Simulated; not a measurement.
# SiAs+ (triplet): the correlation ladder at distance Si1–As2 = 5.015 Å, cc-pVDZ

Aim: climb from Hartree-Fock through coupled cluster and multireference methods for SiAs+ (triplet) at one geometry and basis, and see what each rung misses.

The runs use an electronic-structure code, Gaussian basis; cc-pVDZ, core rule «outside noble gas», up to 19 orbitals frozen.

To be run: UHF; CCSD(T) on ROHF; CCSD(T) on UHF; BCCD(T) on ROHF; CISD as a restricted active space (open shells left free, so some higher excitations enter); CCSDT(Q) on UHF; CCSDTQ on ROHF; CCSDTQ on UHF; CASSCF and MRCISD+Q, 4 electrons in 4 orbitals; CASSCF and NEVPT2, 4 electrons in 4 orbitals; CASSCF and MRCISD+Q, 8 electrons in 8 orbitals; CASSCF and NEVPT2, 8 electrons in 8 orbitals; Full CI; Full CI in the symmetry of the determinant.

3 further runs of the same task are left out: 2 for a known fault of the program, 1 that didn't finish. Runs told in other sessions of the task aren't counted.

## (1) The geometry

The geometry derives from a PBE0/def2-TZVP stationary point (not a proven minimum). One bond is set to the value named and the two fragments are kept rigid. No spin-orbit coupling is included. The filled d shell of As may be among the frozen orbitals whatever the setting's name suggests.

2 atoms, charge 1, spin multiplicity 3.

Atoms are counted from 1 here; the program's logs count them from 0.

No contacts short enough for the rule that draws bonds.

Coordinates:

```xyz
2
charge 1, multiplicity 3
Si    0.0000    0.0000    0.0000
As    0.0000    0.0000    5.0150
```

In the tables R marks a restricted open-shell determinant and U an unrestricted one; 'pair' is the active space of 4 electrons in 4 orbitals; 'valence' is the active space of 8 electrons in 8 orbitals; energies count from the table's Hartree-Fock row.

## (2) UHF

File in.yaml:

```yaml
crystal:
  periodic: [false, false, false]
  atoms:
    - {symbol: Si, position_ang: [0.000000, 0.000000, 0.000000]}
    - {symbol: As, position_ang: [0.000000, 0.000000, 5.015000]}
basis:
  gaussian: {orbitals: cc-pVDZ}
total_charge: 1
magnetization: {spin_polarized: true, initial_magnetization: 2}
hamiltonian: {xc: hf}
output: {orbitals: {seedname: orbitals}}
```

The run is started by

```bash
$ dft run in.yaml --threads 1 --pin off --events-out ev --progress --plain --max-ram 4096MiB --backend cpu
```

The program printed:

```text
Functional definition: HF
  name "HF"
  cite "Fock, Z. Phys. 61, 126 (1930) doi:10.1007/BF01340294"
  parent pbe
  exchange = exact_x
  correlation = 0
514 factors; integrals over basis functions are off by at most 3.0e-4 eV
mean field evaluation 1: about -68634.9171 eV, gradient 1.5e1 eV
mean field evaluation 2: about -68634.9195 eV, gradient 1.5e1 eV
mean field evaluation 4: about -68620.8124 eV, gradient 3.7e1 eV
mean field evaluation 8: about -68646.9672 eV, gradient 2.2e0 eV
mean field evaluation 16: about -68647.1795 eV, gradient 4.5e-1 eV
mean field evaluation 32: about -68647.1957 eV, gradient 5.1e-4 eV
mean field evaluation 64: about -68647.1887 eV, gradient 1.6e-2 eV
mean field evaluation 96: about -68646.2563 eV, gradient 6.8e-1 eV
mean field evaluation 128: about -68646.2875 eV, gradient 1.8e-1 eV
mean field evaluation 160: about -68647.1783 eV, gradient 1.4e-1 eV
mean field -68647.19569525 eV, -2522.7379110598 hartree, gradient 4.3e-6 eV, S^2 3.013275; 6 other end points of the search recorded, 0 dependent functions left out
reference -68647.19569525 eV, -2522.7379110598 hartree; 24, 22 occupied and 21, 23 virtual orbitals, 514 factors
Total energy: -68647.19569525 eV, -2522.7379110598 hartree
```

It took 2.9 s on 1 thread of AMD EPYC 7R13, shared host.

From the report: ⟨S²⟩ of the determinant 3.013 (pure triplet: 2.00). The determinant of HF (⟨S²⟩ 3.01) is far from a pure spin state, so its energy mixes those of several spin states; that is harmless only where they are near-degenerate.

## (3) CCSD(T) on ROHF

File in.yaml:

```yaml
crystal:
  periodic: [false, false, false]
  atoms:
    - {symbol: Si, position_ang: [0.000000, 0.000000, 0.000000]}
    - {symbol: As, position_ang: [0.000000, 0.000000, 5.015000]}
basis:
  gaussian: {orbitals: cc-pVDZ}
total_charge: 1
magnetization: {spin_polarized: false, initial_magnetization: 2}
correlation: {method: ccsd_t, electrons: outside_noble_gas}
```

The command is unchanged.

The program printed, cut to the lines that bear on the results:

```text
Functional definition: HF
  name "HF"
  cite "Fock, Z. Phys. 61, 126 (1930) doi:10.1007/BF01340294"
  parent pbe
[...]
514 factors; integrals over basis functions are off by at most 3.0e-4 eV
[...]
mean field -68644.87812024 eV, -2522.6527417494 hartree, gradient 2.3e-6 eV, S^2 2.000000; 29 other end points of the search recorded, 0 dependent functions left out
[...]
determinant -68644.87812024 eV, -2522.6527417494 hartree, with singles and doubles -68648.79235159 eV, -2522.7965870983 hartree
determinant -68644.87304202 eV, -2522.6525551282 hartree, with singles and doubles -68648.78803848 eV, -2522.7964285944 hartree
determinant -68644.75004973 eV, -2522.6480352450 hartree, with singles and doubles -68648.64463827 eV, -2522.7911587339 hartree
determinant -68644.63572313 eV, -2522.6438338199 hartree, with singles and doubles -68648.51163423 eV, -2522.7862709253 hartree
[...]
determinant -68643.24297861 eV, -2522.5926514027 hartree, with singles and doubles -68649.43160091 eV, -2522.8200790774 hartree
determinant -68643.24297861 eV, -2522.5926514027 hartree, with singles and doubles -68650.48778156 eV, -2522.8588930006 hartree
unrestricted determinant -68647.19569525 eV, -2522.7379110598 hartree, S^2 3.0133
19 core orbitals not correlated: weight in the atoms' cores, before any rotation towards them, 1.000 or more for the frozen orbitals, at most 0.000 for the correlated occupied ones
reference -68644.49468608 eV, -2522.6386508036 hartree; 5, 3 occupied and 21, 23 virtual orbitals, 514 factors
second order -3.43789649 eV of doubles, -0.08971844 eV of singles
cycle   1  -5.98289956 eV  change    8.5e-5 eV  update   5.8e-5
[...]
cycle   8  -5.98297273 eV  change    1.8e-6 eV  update   7.6e-7
perturbative correction -0.10377677 eV, -0.0038137258 hartree
WARN: these amplitudes may be one of several solutions (largest doubles amplitude 0.16, level shift 2.88 eV)
Total energy: -68650.58143557 eV, -2522.8623347218 hartree
```

It took 28 s on 1 thread of AMD EPYC 7R13, shared host.

From the report: correlation -6.0867 eV; T1 0.425; largest double amplitude 0.16. The report flags that the cluster equations may have other roots.

## (4) CCSD(T) on UHF

Changes to in.yaml since step 3:

```diff
@@ -8,3 +8,3 @@
 total_charge: 1
-magnetization: {spin_polarized: false, initial_magnetization: 2}
+magnetization: {spin_polarized: true, initial_magnetization: 2}
 correlation: {method: ccsd_t, electrons: outside_noble_gas}
```

Same command.

The program printed, cut to the lines that bear on the results:

```text
Functional definition: HF
  name "HF"
  cite "Fock, Z. Phys. 61, 126 (1930) doi:10.1007/BF01340294"
  parent pbe
[...]
514 factors; integrals over basis functions are off by at most 3.0e-4 eV
[...]
mean field -68647.19569525 eV, -2522.7379110598 hartree, gradient 1.5e-9 eV, S^2 3.013275; 35 other end points of the search recorded, 0 dependent functions left out
determinant -68647.19569525 eV, -2522.7379110598 hartree, with singles and doubles -68650.54012723 eV, -2522.8608166683 hartree
determinant -68647.18086765 eV, -2522.7373661556 hartree, with singles and doubles -68650.52665069 eV, -2522.8603214147 hartree
determinant -68646.30946616 eV, -2522.7053427418 hartree, with singles and doubles -68649.72133125 eV, -2522.8307264710 hartree
determinant -68646.29934751 eV, -2522.7049708879 hartree, with singles and doubles -68649.74435359 eV, -2522.8315725265 hartree
[...]
determinant -68644.64718567 eV, -2522.6442550602 hartree, with singles and doubles -68648.40601114 eV, -2522.7823893486 hartree
determinant -68643.88919029 eV, -2522.6163992439 hartree, with singles and doubles -68648.60927297 eV, -2522.7898590829 hartree
determinant -68647.19569525 eV, -2522.7379110598 hartree, with singles and doubles -68650.53950733 eV, -2522.8607938873 hartree
determinant -68647.18086765 eV, -2522.7373661556 hartree, with singles and doubles -68650.52613664 eV, -2522.8603025237 hartree
19 core orbitals not correlated: weight in the atoms' cores, before any rotation towards them, 1.000 or more for the frozen orbitals, at most 0.000 for the correlated occupied ones
reference -68647.19569525 eV, -2522.7379110598 hartree; 5, 3 occupied and 21, 23 virtual orbitals, 514 factors
second order -2.44163242 eV of doubles, -0.00000000 eV of singles
cycle   1  -3.34381250 eV  change   -4.2e-7 eV  update   6.0e-6
perturbative correction -0.03867723 eV, -0.0014213618 hartree
Total energy: -68650.57818497 eV, -2522.8622152646 hartree
```

It took 21 s on 1 thread of AMD EPYC 7R13, shared host.

From the report: ⟨S²⟩ of the determinant 3.013 (pure triplet: 2.00); correlation -3.3825 eV; T1 0.009; largest double amplitude 0.11. The determinant of CCSD(T) (⟨S²⟩ 3.01) is far from a pure spin state, so its energy mixes those of several spin states; high orders of coupled cluster remove much of that, low ones don't.

## (5) BCCD(T) on ROHF

Changes to in.yaml since step 4:

```diff
@@ -8,3 +8,3 @@
 total_charge: 1
-magnetization: {spin_polarized: true, initial_magnetization: 2}
-correlation: {method: ccsd_t, electrons: outside_noble_gas}
+magnetization: {spin_polarized: false, initial_magnetization: 2}
+correlation: {method: bccd_t, electrons: outside_noble_gas}
```

The command is unchanged.

The program printed, cut to the lines that bear on the results:

```text
Functional definition: HF
  name "HF"
  cite "Fock, Z. Phys. 61, 126 (1930) doi:10.1007/BF01340294"
  parent pbe
[...]
514 factors; integrals over basis functions are off by at most 3.0e-4 eV
[...]
mean field -68644.87812024 eV, -2522.6527417494 hartree, gradient 2.3e-6 eV, S^2 2.000000; 29 other end points of the search recorded, 0 dependent functions left out
[...]
determinant -68644.87812024 eV, -2522.6527417494 hartree, with singles and doubles -68648.79235159 eV, -2522.7965870983 hartree
determinant -68644.87304202 eV, -2522.6525551282 hartree, with singles and doubles -68648.78803848 eV, -2522.7964285944 hartree
determinant -68644.75004973 eV, -2522.6480352450 hartree, with singles and doubles -68648.64463827 eV, -2522.7911587339 hartree
determinant -68644.63572313 eV, -2522.6438338199 hartree, with singles and doubles -68648.51163423 eV, -2522.7862709253 hartree
[...]
determinant -68643.24297861 eV, -2522.5926514027 hartree, with singles and doubles -68649.43160091 eV, -2522.8200790774 hartree
determinant -68643.24297861 eV, -2522.5926514027 hartree, with singles and doubles -68650.48778156 eV, -2522.8588930006 hartree
unrestricted determinant -68647.19569525 eV, -2522.7379110598 hartree, S^2 3.0133
19 core orbitals not correlated: weight in the atoms' cores, before any rotation towards them, 1.000 or more for the frozen orbitals, at most 0.000 for the correlated occupied ones
reference -68644.49468608 eV, -2522.6386508036 hartree; 5, 3 occupied and 21, 23 virtual orbitals, 514 factors
second order -3.43789649 eV of doubles, -0.08971844 eV of singles
cycle   1  -6.48906881 eV  change   -5.1e-1 eV  update   1.9e-1
[...]
cycle  24  -6.01096641 eV  change    9.3e-6 eV  update   1.8e-6
perturbative correction -0.03991905 eV, -0.0014669981 hartree
WARN: these amplitudes may be one of several solutions (largest doubles amplitude 0.11, level shift 2.88 eV)
Total energy: -68650.54557154 eV, -2522.8610167429 hartree
```

Wall time 23 s (1 thread of AMD EPYC 7R13, shared host).

From the report: correlation -6.0509 eV; largest double amplitude 0.11. The report flags that the cluster equations may have other roots.

## (6) CISD as a restricted active space (open shells left free, so some higher excitations enter)

Changes to in.yaml since step 5:

```diff
@@ -9,2 +9,2 @@
 magnetization: {spin_polarized: false, initial_magnetization: 2}
-correlation: {method: bccd_t, electrons: outside_noble_gas}
+correlation: {active_space: {ras: {orbitals: [3, 2, 21], electrons: 8, max_holes: 2, max_particles: 2}, fixed_orbitals: true}}
```

Launched as before.

The program printed, cut to the lines that bear on the results:

```text
Functional definition: HF
  name "HF"
  cite "Fock, Z. Phys. 61, 126 (1930) doi:10.1007/BF01340294"
  parent pbe
[...]
514 factors; integrals over basis functions are off by at most 3.0e-4 eV
[...]
mean field -68644.87812024 eV, -2522.6527417494 hartree, gradient 2.3e-6 eV, S^2 2.000000; 18 other end points of the search recorded, 0 dependent functions left out
reference -68644.87812024 eV, -2522.6527417494 hartree; 24, 22 occupied and 21, 23 virtual orbitals, 514 factors
state -68648.49000615 eV, -2522.7854761083 hartree
Total energy: -68648.49000615 eV, -2522.7854761083 hartree
```

Run time: 5.5 s. Hardware: 1 thread of AMD EPYC 7R13, shared host.

From the report: 9,528 determinants.

## (7) CCSDT(Q) on UHF

File in.yaml:

```yaml
crystal:
  periodic: [false, false, false]
  atoms:
    - {symbol: Si, position_ang: [0.000000, 0.000000, 0.000000]}
    - {symbol: As, position_ang: [0.000000, 0.000000, 5.015000]}
basis:
  gaussian: {orbitals: cc-pVDZ}
total_charge: 1
magnetization: {spin_polarized: true, initial_magnetization: 2}
correlation: {method: ccsdt_q, electrons: outside_noble_gas}
```

Same command.

The program printed, cut to the lines that bear on the results:

```text
Functional definition: HF
  name "HF"
  cite "Fock, Z. Phys. 61, 126 (1930) doi:10.1007/BF01340294"
  parent pbe
[...]
809 factors; integrals over basis functions are off by at most 1.4e-7 eV
[...]
mean field -68647.19570608 eV, -2522.7379114581 hartree, gradient 5.9e-9 eV, S^2 3.013275; 38 other end points of the search recorded, 0 dependent functions left out
determinant -68647.19570608 eV, -2522.7379114581 hartree, with singles and doubles -68650.54014823 eV, -2522.8608174401 hartree
determinant -68647.18087912 eV, -2522.7373665772 hartree, with singles and doubles -68650.52667286 eV, -2522.8603222294 hartree
determinant -68646.30948155 eV, -2522.7053433070 hartree, with singles and doubles -68649.72135633 eV, -2522.8307273928 hartree
determinant -68646.29937146 eV, -2522.7049717682 hartree, with singles and doubles -68649.74439259 eV, -2522.8315739596 hartree
[...]
determinant -68643.88921722 eV, -2522.6164002334 hartree, with singles and doubles -68648.60930231 eV, -2522.7898601611 hartree
determinant -68647.19570608 eV, -2522.7379114581 hartree, with singles and doubles -68650.53952850 eV, -2522.8607946655 hartree
determinant -68647.18087912 eV, -2522.7373665772 hartree, with singles and doubles -68650.52615854 eV, -2522.8603033286 hartree
19 core orbitals not correlated: weight in the atoms' cores, before any rotation towards them, 1.000 or more for the frozen orbitals, at most 0.000 for the correlated occupied ones
reference -68647.19570608 eV, -2522.7379114581 hartree; 5, 3 occupied and 21, 23 virtual orbitals, 809 factors
second order -2.44164459 eV of doubles, -0.00000000 eV of singles
cycle   1  -3.06661690 eV  change   -6.2e-1 eV  update   7.1e-2
[...]
cycle  65  -3.39689978 eV  change   -2.9e-8 eV  update   1.0e-6
perturbative correction -0.00175243 eV, -0.0000644007 hartree
Total energy: -68650.59435830 eV, -2522.8628096233 hartree
```

Wall time 41 s (1 thread of AMD EPYC 7R13, shared host).

From the report: ⟨S²⟩ of the determinant 3.013 (pure triplet: 2.00); correlation -3.3987 eV; T1 0.010; largest double amplitude 0.11. The determinant of CCSDT(Q) (⟨S²⟩ 3.01) is far from a pure spin state, so its energy mixes those of several spin states; high orders of coupled cluster remove much of that, low ones don't.

## (8) CCSDTQ on ROHF

Changes to in.yaml since step 7:

```diff
@@ -8,3 +8,3 @@
 total_charge: 1
-magnetization: {spin_polarized: true, initial_magnetization: 2}
-correlation: {method: ccsdt_q, electrons: outside_noble_gas}
+magnetization: {spin_polarized: false, initial_magnetization: 2}
+correlation: {method: ccsdtq, electrons: outside_noble_gas}
```

The run is started by

```bash
$ dft run in.yaml --threads 2 --pin off --events-out ev --progress --plain --max-ram 24576MiB --backend cuda --devices 0, --max-vram 18GiB
```

The program printed, cut to the lines that bear on the results:

```text
Functional definition: HF
  name "HF"
  cite "Fock, Z. Phys. 61, 126 (1930) doi:10.1007/BF01340294"
  parent pbe
[...]
809 factors; integrals over basis functions are off by at most 1.4e-7 eV
[...]
mean field -68644.87813679 eV, -2522.6527423576 hartree, gradient 3.0e-6 eV, S^2 2.000000; 29 other end points of the search recorded, 0 dependent functions left out
[...]
determinant -68644.87813679 eV, -2522.6527423576 hartree, with singles and doubles -68648.79237916 eV, -2522.7965881112 hartree
determinant -68644.87305967 eV, -2522.6525557767 hartree, with singles and doubles -68648.78806733 eV, -2522.7964296547 hartree
determinant -68644.75010422 eV, -2522.6480372471 hartree, with singles and doubles -68648.64477767 eV, -2522.7911638567 hartree
determinant -68644.63574702 eV, -2522.6438346977 hartree, with singles and doubles -68648.51166876 eV, -2522.7862721946 hartree
[...]
determinant -68643.24298000 eV, -2522.5926514540 hartree, with singles and doubles -68649.43160811 eV, -2522.8200793421 hartree
determinant -68643.24298000 eV, -2522.5926514540 hartree, with singles and doubles -68650.48782049 eV, -2522.8588944310 hartree
unrestricted determinant -68647.19570608 eV, -2522.7379114581 hartree, S^2 3.0133
19 core orbitals not correlated: weight in the atoms' cores, before any rotation towards them, 1.000 or more for the frozen orbitals, at most 0.000 for the correlated occupied ones
reference -68644.49468234 eV, -2522.6386506662 hartree; 5, 3 occupied and 21, 23 virtual orbitals, 809 factors
second order -3.43793477 eV of doubles, -0.08971756 eV of singles
cycle   1  -5.98302891 eV  change    9.7e-6 eV  update   3.6e-2
[...]
the amplitudes didn't converge, or were refused; trying again from first-order amplitudes
[...]
cycle  83  -6.07267901 eV  change    1.6e-8 eV  update   2.7e-7
WARN: these amplitudes may be one of several solutions (largest doubles amplitude 0.92, level shift 2.88 eV)
Total energy: -68650.56736135 eV, -2522.8618175037 hartree
```

It took 2.5 min on 1 × H100 (card shared with other runs) with 2 threads of AMD EPYC 7R13, shared host; peak host memory 0.86 GiB.

From the report: correlation -6.0727 eV; T1 0.270; largest double amplitude 0.92. The report flags that the cluster equations may have other roots.

## (9) CCSDTQ on UHF

Changes to in.yaml since step 8:

```diff
@@ -8,3 +8,3 @@
 total_charge: 1
-magnetization: {spin_polarized: false, initial_magnetization: 2}
+magnetization: {spin_polarized: true, initial_magnetization: 2}
 correlation: {method: ccsdtq, electrons: outside_noble_gas}
```

The command is unchanged.

The program printed, cut to the lines that bear on the results:

```text
Functional definition: HF
  name "HF"
  cite "Fock, Z. Phys. 61, 126 (1930) doi:10.1007/BF01340294"
  parent pbe
[...]
809 factors; integrals over basis functions are off by at most 1.4e-7 eV
[...]
mean field -68647.19570608 eV, -2522.7379114581 hartree, gradient 3.8e-9 eV, S^2 3.013275; 35 other end points of the search recorded, 0 dependent functions left out
determinant -68647.19570608 eV, -2522.7379114581 hartree, with singles and doubles -68650.54014731 eV, -2522.8608174063 hartree
determinant -68647.18087912 eV, -2522.7373665772 hartree, with singles and doubles -68650.52667136 eV, -2522.8603221743 hartree
determinant -68646.30948155 eV, -2522.7053433070 hartree, with singles and doubles -68649.72135502 eV, -2522.8307273447 hartree
determinant -68646.29937146 eV, -2522.7049717682 hartree, with singles and doubles -68649.74439184 eV, -2522.8315739321 hartree
[...]
determinant -68644.64719965 eV, -2522.6442555741 hartree, with singles and doubles -68648.40571251 eV, -2522.7823783741 hartree
determinant -68643.88921722 eV, -2522.6164002334 hartree, with singles and doubles -68648.60929900 eV, -2522.7898600398 hartree
determinant -68647.19570608 eV, -2522.7379114581 hartree, with singles and doubles -68650.53952724 eV, -2522.8607946192 hartree
determinant -68647.18087912 eV, -2522.7373665772 hartree, with singles and doubles -68650.52615718 eV, -2522.8603032786 hartree
19 core orbitals not correlated: weight in the atoms' cores, before any rotation towards them, 1.000 or more for the frozen orbitals, at most 0.000 for the correlated occupied ones
reference -68647.19570608 eV, -2522.7379114581 hartree; 5, 3 occupied and 21, 23 virtual orbitals, 809 factors
second order -2.44164459 eV of doubles, -0.00000000 eV of singles
cycle   1  -3.06661792 eV  change   -6.2e-1 eV  update   7.1e-2
[...]
cycle  72  -3.39941634 eV  change  -6.5e-10 eV  update   2.2e-7
Total energy: -68650.59512242 eV, -2522.8628377042 hartree
```

It took 51 s on 1 × H100 (card shared with other runs) with 2 threads of AMD EPYC 7R13, shared host; peak host memory 0.86 GiB.

From the report: ⟨S²⟩ of the determinant 3.013 (pure triplet: 2.00); correlation -3.3994 eV; T1 0.010; largest double amplitude 0.11. The determinant of CCSDTQ (⟨S²⟩ 3.01) is far from a pure spin state, so its energy mixes those of several spin states; high orders of coupled cluster remove much of that, low ones don't.

(Continued in part 2 of 2.)
